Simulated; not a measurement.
# VPt3: one candidate structure, part 2 of 3

Where does VPt3 go from the start given, structure listed in a database for this formula (R-3m, No. 166)?

DFT PBE, scalar-relativistic, plane waves, PAW.

## Step 3: The relaxation

The input, input.yaml:

```yaml
crystal:
  lattice:
    - [1.3851809186, 0.7997345762, 9.0951313948]
    - [-1.3851809186, 0.7997345762, 9.0951313948]
    - [0.0, -1.5994691524, 9.0951313948]
  atoms:
    - { symbol: V, position: [0.0, 0.0, 0.0] }
    - { symbol: Pt, position: [0.256142, 0.256142, 0.256142] }
    - { symbol: Pt, position: [0.5, 0.5, 0.5] }
    - { symbol: Pt, position: [0.743858, 0.743858, 0.743858] }
basis:
  ecutwfc: 420
kpoints:
  mp_grid: { grid: [18, 18, 18] }
hamiltonian:
  xc: pbe
scf:
  occupations: { method: gaussian, width: 0.1 }
output:
  forces: true
  stress: true
  eigenvalues: true
relax:
  adjacent_minimum: "off"
  f_tol: 0.01
  max_steps: 80
  cell: { stress_tol: 0.05 }
```

Launch:

```
$ dft run input.yaml --threads 4 --pin off --max-ram 10240MiB --backend cpu --events-out ev --progress --plain --runs-dir out
```

The log of the run:

```text
Warning: RAYON_NUM_THREADS=4 ignored (pool sized by the plan → 4); use --threads N
basis.fft_grid_basis auto: the FFT boxes are laid along the combinations [[1, 0, -1], [0, 1, -1], [0, 0, 1]] of the cell's own vectors, 2.770, 2.770 and 9.235 Å long. The dense box has 20×20×64 points. Along the cell's own vectors, as sized, it would have 64×64×64, 10.24 times as many. Of the 12 symmetry operations that the crystal satisfies within crystal.symmetry.tolerance (time reversal apart; of a slab, those that keep its plane) the dense box along the cell's own vectors carries 12, and the one as laid loses 8 of those. basis.fft_grid_basis: typed keeps the cell's own vectors: state it where this run's energies or levels are differenced outside the engine with another run's, or held beside a run that keeps those vectors.
Engine: dft, x86_64-unknown-linux-gnu
Pseudopotentials: kind: paw
Pseudopotential: V, paw, valence charge 13, recommended cutoff 420 eV (normal), V.paw
Pseudopotential: Pt, paw, valence charge 18, recommended cutoff 420 eV (normal), Pt.paw
Functional definition: PBE
  parameter kappa = 0.804
  parameter beta = 0.06672455060314922
  exchange = pbe_x(kappa = kappa, mu = beta*pi^2/3)
  correlation = pbe_c(beta = beta)
Crystal: 4 atoms, lattice volume = 60.452 Å³
Basis set: ecut = 420 eV, 1189 PW (Γ), FFT grids on a1−a3, a2−a3, a3, exchange–correlation on 40×40×128 points (8 copies of the dense FFT grid, shifted against one another)
Bands: 41, of which v1, the nominal top of the filled ones, is band 34 counted from 1 (33 counted from 0)
Symmetry: 12 space group operations
Space group: R-3m (ITA 166), of the structure as read, at distance tolerance 3.9e-5 Å
k-points: 580 of 5832
Non-local potential: V, projectors of the file, l = 0: 3, l = 1: 2, l = 2: 3, l = 3: 1
Non-local potential: Pt, projectors of the file, l = 0: 3, l = 1: 2, l = 2: 2, l = 3: 1
PAW form: soft (Blöchl's): semilocal exchange-correlation on the pseudo side does not see the compensation charge
PAW one-centre angular grid: V, 590 points (default); XC on 64 Gauss nodes
PAW one-centre angular grid: Pt, 590 points (default); XC on 64 Gauss nodes
Initial density: superposition of atomic densities (neutral atoms: chi_scale 0, normalization atom), corrected by the library's trained network
Initial wavefunctions: pseudopotential atomic-orbital guess
Functional: x = pbe(κ = 0.804, μ = 0.2195149727645171), c = pbe(β = 0.06672455060314922)
SCF iter   1: F=—  HF=-40482.743086 eV  |F-HF|=—  |Δ(HF+E_count)|=         —  Δρ=1.34e-2  dr2=4.23e-1  ethr=1.77e-3  ⟨swp⟩=5.3  Hψ=77144  notcnv=0  defer=16
preconditioner: auto → Kerker (q_TF=auto, 2.775 Å⁻¹)  [metal: Δε(μ)=0.002 eV  Ē_g=6.314 eV  σ=0.100 eV  W_gap=0.01  n_scr=20 (ndim 8)  ℏωp=28.3 eV  f_vac=0.000  D(μ)=3.49/eV (n_scr^D=44)]
SCF iter   2: F=—  HF=-40482.736536 eV  |F-HF|=—  |Δ(HF+E_count)|=   6.55e-3  Δρ=7.09e-3  dr2=1.48e-1  ethr=6.31e-4  ⟨swp⟩=1.0  Hψ=28422  notcnv=0  defer=16
SCF iter   3: F=—  HF=-40482.732458 eV  |F-HF|=—  |Δ(HF+E_count)|=   4.08e-3  Δρ=8.07e-4  dr2=2.06e-3  ethr=2.21e-4  ⟨swp⟩=1.0  Hψ=22816  notcnv=0  defer=16
SCF iter   4: F=—  HF=-40482.732326 eV  |F-HF|=—  |Δ(HF+E_count)|=   1.32e-4  Δρ=2.95e-4  dr2=2.94e-4  ethr=3.07e-6  ⟨swp⟩=1.2  Hψ=23763  notcnv=0  defer=16
SCF iter   5: F=—  HF=-40482.732303 eV  |F-HF|=—  |Δ(HF+E_count)|=   2.33e-5  Δρ=1.06e-4  dr2=1.31e-5  ethr=4.38e-7  ⟨swp⟩=1.0  Hψ=22824  notcnv=0  defer=16
SCF iter   6: F=—  HF=-40482.732304 eV  |F-HF|=—  |Δ(HF+E_count)|=   1.53e-6  Δρ=2.62e-5  dr2=1.13e-6  ethr=1.96e-8  ⟨swp⟩=2.1  Hψ=31616  notcnv=0  defer=16
SCF iter   7: F=-40482.732304 eV  HF=-40482.732304 eV  |F-HF|=1.59e-8  |Δ(HF+E_count)|=   8.01e-8  Δρ=6.37e-6  dr2=3.43e-8  ethr=1.49e-10  ⟨swp⟩=7.4  Hψ=84831  notcnv=0
SCF 1 converged in 7 iterations: F = -40482.732304 eV  dr2 = 3.43e-8
relax step   1: F+E_penalty+E_count = -40482.73230422 eV  Δ(F+E_penalty+E_count) = +0.000e0 eV  max|allowed force component| = 5.127e-3 eV/Å  Δτ_max = 0.0000 Å  P = -0.836 GPa  Ω = 60.452 Å³  (7 SCF iters, dr2 threshold 1.00e-7 eV, accepted)
Crystal: 4 atoms, lattice volume = 59.859 Å³
Basis set: ecut = 420 eV, 1177 PW (Γ), FFT grids on a1−a3, a2−a3, a3, exchange–correlation on 40×40×128 points (8 copies of the dense FFT grid, shifted against one another)
Initial density: handed on by an earlier stage of this run
Initial wavefunctions: those handed on with the density
iter 1 solved again at ethr=7.64e-4 eV; its pass at ethr=3.10e-3 eV (dr2=5.12e-1 eV) is discarded
SCF iter   1: F=—  HF=-40482.744482 eV  |F-HF|=—  |Δ(HF+E_count)|=         —  Δρ=1.25e-2  dr2=5.11e-1  ethr=7.64e-4  ⟨swp⟩=1.0  Hψ=78319  notcnv=0
preconditioner: auto → Kerker (q_TF=auto, 2.780 Å⁻¹)  [metal: Δε(μ)=0.000 eV  Ē_g=6.303 eV  σ=0.100 eV  W_gap=0.00  n_scr=20 (ndim 8)  ℏωp=28.4 eV  f_vac=0.000  D(μ)=4.02/eV (n_scr^D=46)]
SCF iter   2: F=—  HF=-40482.735779 eV  |F-HF|=—  |Δ(HF+E_count)|=   8.70e-3  Δρ=6.39e-3  dr2=1.60e-1  ethr=7.62e-4  ⟨swp⟩=1.0  Hψ=23780  notcnv=0
SCF iter   3: F=—  HF=-40482.731601 eV  |F-HF|=—  |Δ(HF+E_count)|=   4.18e-3  Δρ=8.14e-4  dr2=4.45e-3  ethr=2.38e-4  ⟨swp⟩=1.0  Hψ=23780  notcnv=0
SCF iter   4: F=—  HF=-40482.731420 eV  |F-HF|=—  |Δ(HF+E_count)|=   1.81e-4  Δρ=2.57e-4  dr2=1.33e-4  ethr=6.64e-6  ⟨swp⟩=1.0  Hψ=23780  notcnv=0
SCF iter   5: F=—  HF=-40482.731412 eV  |F-HF|=—  |Δ(HF+E_count)|=   8.00e-6  Δρ=6.83e-5  dr2=1.24e-5  ethr=1.99e-7  ⟨swp⟩=1.4  Hψ=24371  notcnv=0
SCF iter   6: F=—  HF=-40482.731412 eV  |F-HF|=—  |Δ(HF+E_count)|=   8.23e-7  Δρ=2.10e-5  dr2=6.46e-7  ethr=1.86e-8  ⟨swp⟩=1.4  Hψ=24183  notcnv=0
SCF iter   7: F=-40482.731411 eV  HF=-40482.731411 eV  |F-HF|=1.97e-8  |Δ(HF+E_count)|=   4.15e-8  Δρ=7.34e-6  dr2=3.10e-8  ethr=5.97e-10  ⟨swp⟩=4.5  Hψ=75519  notcnv=0
SCF 2 converged in 7 iterations: F = -40482.731411 eV  dr2 = 3.10e-8
relax step   2: F+E_penalty+E_count = -40482.73141147 eV  Δ(F+E_penalty+E_count) = +8.928e-4 eV  max|allowed force component| = 3.890e-2 eV/Å  Δτ_max = 0.0059 Å  P = +1.424 GPa  Ω = 59.859 Å³  energy of the carried Pulay correction = +2.839e-4 eV  (7 SCF iters, dr2 threshold 4.00e-7 eV, rejected (line search))
Crystal: 4 atoms, lattice volume = 60.236 Å³
Basis set: ecut = 420 eV, 1183 PW (Γ), FFT grids on a1−a3, a2−a3, a3, exchange–correlation on 40×40×128 points (8 copies of the dense FFT grid, shifted against one another)
iter 1 solved again at ethr=2.95e-4 eV; its pass at ethr=3.10e-3 eV (dr2=1.97e-1 eV) is discarded
SCF iter   1: F=—  HF=-40482.738467 eV  |F-HF|=—  |Δ(HF+E_count)|=         —  Δρ=7.69e-3  dr2=1.99e-1  ethr=2.95e-4  ⟨swp⟩=1.0  Hψ=77607  notcnv=0
preconditioner: auto → Kerker (q_TF=auto, 2.777 Å⁻¹)  [metal: Δε(μ)=0.002 eV  Ē_g=6.323 eV  σ=0.100 eV  W_gap=0.01  n_scr=20 (ndim 8)  ℏωp=28.3 eV  f_vac=0.000  D(μ)=3.63/eV (n_scr^D=44)]
SCF iter   2: F=—  HF=-40482.734839 eV  |F-HF|=—  |Δ(HF+E_count)|=   3.63e-3  Δρ=3.92e-3  dr2=6.22e-2  ethr=2.95e-4  ⟨swp⟩=1.0  Hψ=23780  notcnv=0
SCF iter   3: F=—  HF=-40482.733137 eV  |F-HF|=—  |Δ(HF+E_count)|=   1.70e-3  Δρ=4.31e-4  dr2=1.02e-3  ethr=9.29e-5  ⟨swp⟩=1.0  Hψ=23780  notcnv=0
SCF iter   4: F=—  HF=-40482.733077 eV  |F-HF|=—  |Δ(HF+E_count)|=   5.95e-5  Δρ=1.50e-4  dr2=6.08e-5  ethr=1.52e-6  ⟨swp⟩=1.0  Hψ=23787  notcnv=0
SCF iter   5: F=—  HF=-40482.733074 eV  |F-HF|=—  |Δ(HF+E_count)|=   3.40e-6  Δρ=5.20e-5  dr2=4.34e-6  ethr=9.08e-8  ⟨swp⟩=1.3  Hψ=24003  notcnv=0
SCF iter   6: F=—  HF=-40482.733073 eV  |F-HF|=—  |Δ(HF+E_count)|=   8.97e-7  Δρ=1.47e-5  dr2=2.24e-7  ethr=6.47e-9  ⟨swp⟩=2.2  Hψ=30521  notcnv=0
SCF iter   7: F=—  HF=-40482.733073 eV  |F-HF|=—  |Δ(HF+E_count)|=   1.90e-8  Δρ=3.61e-6  dr2=1.54e-8  ethr=3.34e-10  ⟨swp⟩=2.2  Hψ=33968  notcnv=0
SCF iter   8: F=—  HF=-40482.733073 eV  |F-HF|=—  |Δ(HF+E_count)|=   1.07e-9  Δρ=1.08e-6  dr2=2.31e-9  ethr=2.30e-11  ⟨swp⟩=2.0  Hψ=39061  notcnv=0
SCF iter   9: F=—  HF=-40482.733073 eV  |F-HF|=—  |Δ(HF+E_count)|=  7.28e-11  Δρ=2.16e-7  dr2=4.18e-11  ethr=3.45e-12  ⟨swp⟩=1.0  Hψ=23780  notcnv=0
SCF iter  10: F=-40482.733073 eV  HF=-40482.733073 eV  |F-HF|=0.00e0  |Δ(HF+E_count)|=  1.46e-11  Δρ=1.13e-7  dr2=1.98e-11  ethr=1.00e-12  ⟨swp⟩=4.0  Hψ=71791  notcnv=0
SCF 3 converged in 10 iterations: F = -40482.733073 eV  dr2 = 1.98e-11
relax step   3: F+E_penalty+E_count = -40482.73307308 eV  Δ(F+E_penalty+E_count) = -7.689e-4 eV  max|allowed force component| = 2.636e-3 eV/Å  Δτ_max = 0.0013 Å  P = -0.012 GPa  Ω = 60.236 Å³  energy of the carried Pulay correction = +1.033e-4 eV  (10 SCF iters, accepted)
Crystal: 4 atoms, lattice volume = 60.240 Å³
iter 1 solved again at ethr=4.07e-8 eV; its pass at ethr=3.10e-3 eV (dr2=2.73e-5 eV) is discarded
SCF iter   1: F=—  HF=-40482.733073 eV  |F-HF|=—  |Δ(HF+E_count)|=         —  Δρ=1.28e-4  dr2=2.81e-5  ethr=4.07e-8  ⟨swp⟩=2.5  Hψ=92146  notcnv=0
preconditioner: auto → Kerker (q_TF=auto, 2.777 Å⁻¹)  [metal: Δε(μ)=0.002 eV  Ē_g=6.295 eV  σ=0.100 eV  W_gap=0.01  n_scr=20 (ndim 8)  ℏωp=28.3 eV  f_vac=0.000  D(μ)=3.88/eV (n_scr^D=44)]
SCF iter   2: F=—  HF=-40482.733080 eV  |F-HF|=—  |Δ(HF+E_count)|=   6.91e-6  Δρ=7.06e-5  dr2=1.12e-5  ethr=4.07e-8  ⟨swp⟩=1.0  Hψ=23780  notcnv=0
SCF iter   3: F=—  HF=-40482.733073 eV  |F-HF|=—  |Δ(HF+E_count)|=   6.32e-6  Δρ=8.14e-6  dr2=2.58e-7  ethr=1.68e-8  ⟨swp⟩=1.0  Hψ=23780  notcnv=0
SCF iter   4: F=—  HF=-40482.733073 eV  |F-HF|=—  |Δ(HF+E_count)|=   1.92e-7  Δρ=3.57e-6  dr2=2.90e-8  ethr=3.85e-10  ⟨swp⟩=1.2  Hψ=23926  notcnv=0
iter 5 did not close the SCF: its close was put off for the readings that it lacked (scf_convergence_deferred on its scf_iter line)
SCF iter   5: F=-40482.733073 eV  HF=-40482.733073 eV  |F-HF|=9.90e-10  |Δ(HF+E_count)|=   4.72e-9  Δρ=1.16e-6  dr2=1.29e-9  ethr=4.32e-11  ⟨swp⟩=2.0  Hψ=32016  notcnv=0
SCF iter   6: F=-40482.733073 eV  HF=-40482.733073 eV  |F-HF|=1.24e-10  |Δ(HF+E_count)|=  1.82e-10  Δρ=2.98e-7  dr2=1.56e-10  ethr=1.92e-12  ⟨swp⟩=1.6  Hψ=69039  notcnv=0
SCF 4 converged in 6 iterations: F = -40482.733073 eV  dr2 = 1.56e-10
relax step   4: F+E_penalty+E_count = -40482.73307311 eV  Δ(F+E_penalty+E_count) = -2.845e-8 eV  max|allowed force component| = 6.753e-3 eV/Å  Δτ_max = 0.0001 Å  P = -0.027 GPa  Ω = 60.240 Å³  energy of the carried Pulay correction = +1.019e-4 eV  (6 SCF iters, dr2 threshold 6.43e-9 eV, accepted)
Crystal: 4 atoms, lattice volume = 60.235 Å³
iter 1 solved again at ethr=2.61e-8 eV; its pass at ethr=3.10e-3 eV (dr2=1.75e-5 eV) is discarded
SCF iter   1: F=—  HF=-40482.733077 eV  |F-HF|=—  |Δ(HF+E_count)|=         —  Δρ=1.11e-4  dr2=1.77e-5  ethr=2.61e-8  ⟨swp⟩=2.0  Hψ=82165  notcnv=0
SCF iter   2: F=—  HF=-40482.733085 eV  |F-HF|=—  |Δ(HF+E_count)|=   7.53e-6  Δρ=6.21e-5  dr2=6.14e-6  ethr=2.61e-8  ⟨swp⟩=1.0  Hψ=23780  notcnv=0
SCF iter   3: F=—  HF=-40482.733080 eV  |F-HF|=—  |Δ(HF+E_count)|=   4.81e-6  Δρ=5.30e-6  dr2=4.29e-8  ethr=9.16e-9  ⟨swp⟩=1.0  Hψ=23780  notcnv=0
iter 4 did not close the SCF: its close was put off for the readings that it lacked (scf_convergence_deferred on its scf_iter line)
SCF iter   4: F=-40482.733080 eV  HF=-40482.733080 eV  |F-HF|=1.72e-9  |Δ(HF+E_count)|=   2.46e-9  Δρ=1.68e-6  dr2=2.36e-9  ethr=6.40e-11  ⟨swp⟩=2.7  Hψ=38936  notcnv=0
iter 5 did not close the SCF: its close was put off for the readings that it lacked (scf_convergence_deferred on its scf_iter line)
SCF iter   5: F=-40482.733080 eV  HF=-40482.733080 eV  |F-HF|=1.16e-10  |Δ(HF+E_count)|=  4.22e-10  Δρ=4.85e-7  dr2=1.62e-10  ethr=3.52e-12  ⟨swp⟩=2.4  Hψ=38650  notcnv=0
SCF iter   6: F=-40482.733080 eV  HF=-40482.733080 eV  |F-HF|=2.91e-11  |Δ(HF+E_count)|=  1.46e-11  Δρ=1.39e-7  dr2=1.69e-11  ethr=1.00e-12  ⟨swp⟩=1.9  Hψ=52711  notcnv=0
SCF 5 converged in 6 iterations: F = -40482.733080 eV  dr2 = 1.69e-11
relax step   5: F+E_penalty+E_count = -40482.73308002 eV  Δ(F+E_penalty+E_count) = -6.909e-6 eV  max|allowed force component| = 6.159e-4 eV/Å  Δτ_max = 0.0004 Å  P = +0.000 GPa  Ω = 60.235 Å³  energy of the carried Pulay correction = +1.041e-4 eV  (6 SCF iters, dr2 threshold 1.06e-8 eV, accepted)
Initial wavefunctions: pseudopotential atomic-orbital guess (no wavefunctions were taken with the density)
iter 1 solved again at ethr=3.83e-8 eV; its pass at ethr=3.10e-3 eV (dr2=2.56e-5 eV) is discarded
SCF iter   1: F=—  HF=-40482.732969 eV  |F-HF|=—  |Δ(HF+E_count)|=         —  Δρ=1.05e-5  dr2=1.17e-8  ethr=3.83e-8  ⟨swp⟩=3.3  Hψ=135168  notcnv=0
preconditioner: auto → Kerker (q_TF=auto, 2.777 Å⁻¹)  [metal: Δε(μ)=0.001 eV  Ē_g=6.296 eV  σ=0.100 eV  W_gap=0.01  n_scr=20 (ndim 8)  ℏωp=28.3 eV  f_vac=0.000  D(μ)=3.88/eV (n_scr^D=44)]
SCF iter   2: F=—  HF=-40482.732973 eV  |F-HF|=—  |Δ(HF+E_count)|=   3.81e-6  Δρ=5.57e-6  dr2=2.89e-9  ethr=1.75e-11  ⟨swp⟩=2.3  Hψ=43658  notcnv=0
SCF iter   3: F=—  HF=-40482.732973 eV  |F-HF|=—  |Δ(HF+E_count)|=   1.14e-9  Δρ=6.24e-7  dr2=1.08e-10  ethr=4.31e-12  ⟨swp⟩=2.9  Hψ=42995  notcnv=0
iter 4 did not close the SCF: its close was put off for the readings that it lacked (scf_convergence_deferred on its scf_iter line)
SCF iter   4: F=-40482.732973 eV  HF=-40482.732973 eV  |F-HF|=1.46e-11  |Δ(HF+E_count)|=  4.37e-11  Δρ=1.50e-7  dr2=8.32e-12  ethr=1.00e-12  ⟨swp⟩=1.0  Hψ=23780  notcnv=0
iter 5 did not close the SCF: its close was put off for the readings that it lacked (scf_convergence_deferred on its scf_iter line)
SCF iter   5: F=-40482.732973 eV  HF=-40482.732973 eV  |F-HF|=7.28e-12  |Δ(HF+E_count)|=  7.28e-12  Δρ=3.03e-8  dr2=7.71e-13  ethr=1.00e-12  ⟨swp⟩=1.0  Hψ=23780  notcnv=0
iter 6 did not close the SCF: its close was put off for the readings that it lacked (scf_convergence_deferred on its scf_iter line)
SCF iter   6: F=-40482.732973 eV  HF=-40482.732973 eV  |F-HF|=0.00e0  |Δ(HF+E_count)|=  1.46e-11  Δρ=7.86e-9  dr2=1.07e-13  ethr=1.00e-12  ⟨swp⟩=1.0  Hψ=23780  notcnv=0
iter 7 did not close the SCF: its close was put off for the readings that it lacked (scf_convergence_deferred on its scf_iter line)
SCF iter   7: F=-40482.732973 eV  HF=-40482.732973 eV  |F-HF|=7.28e-12  |Δ(HF+E_count)|=  7.28e-12  Δρ=4.17e-9  dr2=4.14e-14  ethr=1.00e-12  ⟨swp⟩=1.0  Hψ=23780  notcnv=0
SCF iter   8: F=-40482.732973 eV  HF=-40482.732973 eV  |F-HF|=1.46e-11  |Δ(HF+E_count)|=  1.46e-11  Δρ=1.09e-9  dr2=4.16e-15  ethr=1.00e-12  ⟨swp⟩=1.0  Hψ=49880  notcnv=0
SCF 6 converged in 8 iterations: F = -40482.732973 eV  dr2 = 4.16e-15
relax step   6: F+E_penalty+E_count = -40482.73297269 eV  Δ(F+E_penalty+E_count) = +1.073e-4 eV  max|allowed force component| = 5.982e-4 eV/Å  Δτ_max = 0.0000 Å  P = +0.001 GPa  Ω = 60.235 Å³  stress off target by 1.47e-3 GPa  SCF on the basis re-selected at this cell (its energy is not comparable with the rows above)  (8 SCF iters)
basis re-selected at this cell: Δ(F+E_penalty+E_count) = +1.073e-4 eV, ΔP = +0.001 GPa vs the last step (what re-selecting the basis moved, of the pressure what is left beyond the Pulay correction that the steps carried, after the strain that the cell walked since its last selection, with what the two solves' SCF thresholds leave and, on support functions, any second-order correction that the steps lacked; it is no measure of the basis error at this ecutwfc). This SCF's stress stands 1.47e-3 GPa from its target on what of the cell is left free (relax.cell.stress_tol is 5.00e-2 GPa) and its largest allowed force component is 5.98e-4 eV/Å (relax.f_tol is 1.00e-2 eV/Å): within both
SCF converged after 8 iterations
Free energy (F): -40482.732973 eV
Harris-Foulkes:  -40482.732973 eV  (|F-HF|=1.46e-11)
Internal energy: -40482.713577 eV  (E = F + TS)
E sigma→0 (E₀):  -40482.723275 eV
Entropy (-TS):   -0.019395 eV (-4.849 meV/atom)
Fermi energy:    21.371091 eV
--- Per-component energies (eV) ---
  E_band       = -591.500212
  E_kinetic    = 2248.598504
  E_local      = -5493.393526  (includes V_loc(G=0)·N_el)
  E_nonlocal   = 551.516634
  E_hartree    = 2119.611864
  E_xc         = -916.678710
  E_vxc        = -1075.060667  (∫ρ·V_xc dr)
  E_paw        = -29473.856719  (= ΣΔE_a)
  E_vpaw       = -1062.385726  (= ΣTr[D̂ρ^β])
  E_aug_tail   = 0.000843  (compensation charges beyond the density's cutoff)
  E_ewald      = -9518.512466
  E_smearing   = -0.019395  (= −TS)
  E_closure    = -0.000000  (closes the sum)
  Σ components = -40482.732973   (vs F -40482.732973, Δ=0.00e0)
--- Forces (eV/Å), atoms counted from 1 ---
  atom   1  V      0.00000000     0.00000000    -0.00000000
  atom   2  Pt     0.00000000     0.00000000     0.00059818
  atom   3  Pt     0.00000000     0.00000000     0.00000000
  atom   4  Pt    -0.00000000    -0.00000000    -0.00059818
  max |Σ_I F_I| component: 2.31e-18 eV/Å
--- Stress (GPa, compression-positive) ---
        0.001344       0.000000       0.000000
        0.000000       0.001344      -0.000000
        0.000000      -0.000000       0.001474
  P = ⅓ Tr σ = 0.0014 GPa (0.014 kbar)
--- Band table (eV; the first three rows and the last of 580) ---
  k-point 0: bands = ["-77.4041", "-77.4040", "-76.8329", "-43.1222", "-31.7000", "-31.6824", "-31.4095", "-31.4095", "-31.4092", "-31.4092", "-30.9396", "-30.9396", "-30.9115", "-17.0487", "-16.6355", "-16.6355", "11.7456", "13.0907", "13.8574", "15.5189", "17.1229", "17.3766", "17.5528", "17.5528", "17.7306", "17.7306", "18.0620", "18.0620", "19.3030", "19.3030", "19.7167", "19.7167", "20.3067", "20.5762", "20.5762", "21.1547", "21.7812", "21.7812", "23.1110", "23.1110", "27.3010"]
  k-point 1: bands = ["-77.4034", "-77.4033", "-76.8322", "-43.1198", "-31.6981", "-31.6812", "-31.4209", "-31.4208", "-31.4123", "-31.4120", "-30.9509", "-30.9424", "-30.9103", "-17.0465", "-16.6506", "-16.6390", "11.8589", "13.2019", "13.9660", "15.5830", "17.0802", "17.3268", "17.4874", "17.6335", "17.6900", "17.8137", "17.9983", "18.1329", "19.1774", "19.3002", "19.5683", "19.6644", "20.2999", "20.5017", "20.5886", "21.2940", "21.8258", "21.8443", "23.1109", "23.3737", "27.3016"]
  k-point 2: bands = ["-77.4014", "-77.4013", "-76.8302", "-43.1128", "-31.6928", "-31.6776", "-31.4541", "-31.4535", "-31.4204", "-31.4201", "-30.9832", "-30.9504", "-30.9067", "-17.0402", "-16.6942", "-16.6490", "12.1898", "13.5212", "14.2752", "15.7576", "16.9503", "17.1741", "17.3146", "17.6101", "17.8215", "17.8684", "18.0583", "18.3316", "18.8384", "19.2918", "19.3783", "19.5386", "19.9386", "20.6133", "20.7898", "21.3610", "21.9593", "22.0524", "23.1095", "24.0611", "27.3061"]
  k-point 579: bands = ["-77.4040", "-77.4040", "-76.8329", "-43.1222", "-31.6950", "-31.6875", "-31.4095", "-31.4095", "-31.4092", "-31.4092", "-30.9396", "-30.9396", "-30.9114", "-17.0487", "-16.6355", "-16.6355", "12.0894", "12.4626", "14.0247", "15.4432", "17.0824", "17.6224", "17.6224", "17.6525", "17.6525", "18.0909", "18.0909", "18.6259", "19.2479", "19.2479", "19.3590", "19.6488", "19.6488", "20.6328", "20.7478", "20.7478", "21.7486", "21.7486", "23.0675", "23.0675", "29.0299"]
--- Relaxed structure (5 steps of the walk, 4 accepted, 1 SCFs on fresh bases) ---
  F+E_penalty+E_count = -40482.73297269 eV   max|allowed force component| = 5.982e-4 eV/Å   (the final SCF, on the basis selected at the relaxed cell)
  cell:  # Å, volume = 60.2349 Å³
    - [1.3827303935484014, 0.7983197649318461, 9.094575152300319]
    - [-1.3827303935484014, 0.7983197649318461, 9.094575152300319]
    - [4.186112366765334e-34, -1.596639529863695, 9.094575152300319]
  atoms:
    - { symbol: V, position: [-1.9867812155438442e-21, -1.9867812155438517e-21, -1.9867812155438645e-21] }
    - { symbol: Pt, position: [0.25610594605766934, 0.25610594605766934, 0.25610594605766934] }
    - { symbol: Pt, position: [0.5, 0.5, 0.5] }
    - { symbol: Pt, position: [0.7438940539423308, 0.7438940539423308, 0.7438940539423307] }
```

Wall time 2.7 min (4 threads of Intel Xeon Platinum 8259CL at 2.50GHz (Skylake/Cascade Lake), shared host); peak memory 1.3 GiB.

The steps of the relaxation:

| step | E - E(step 1) (eV/cell) | largest force component (eV/Å) | pressure (GPa) | volume (Å³) |
| --- | --- | --- | --- | --- |
| 1 | 0.0000 | 0.0051 | -0.84 | 60.45 |
| 2 | 0.0009 | 0.0389 | 1.42 | 59.86 |
| 3 | -0.0008 | 0.0026 | -0.01 | 60.24 |
| 4 | -0.0008 | 0.0068 | -0.03 | 60.24 |
| 5 | -0.0008 | 0.0006 | 0.00 | 60.23 |
| 6 | -0.0007 | 0.0006 | 0.00 | 60.23 |

Step 1 is the start. Step 6 repeats the geometry before it on a plane-wave basis chosen anew for that cell, so its energy need not be comparable with the rows above. Step 2 was tried and not accepted.

Lengths and angles in the start's conventional setting:

|  | before | after | change |
| --- | --- | --- | --- |
| a (Å) | 2.770 | 2.765 | -0.2 % |
| b (Å) | 2.770 | 2.765 | -0.2 % |
| c (Å) | 27.285 | 27.284 | 0.0 % |
| volume (Å³/atom) | 15.11 | 15.06 | -0.4 % |
| shortest distance (Å) | 2.645 | 2.644 | 0.0 % |
| space group (0.01 Å) | R-3m | R-3m | same |

The run keeps the 12 symmetry operations of the start, so it could not have lowered the symmetry.

[end of part 2 of 3]
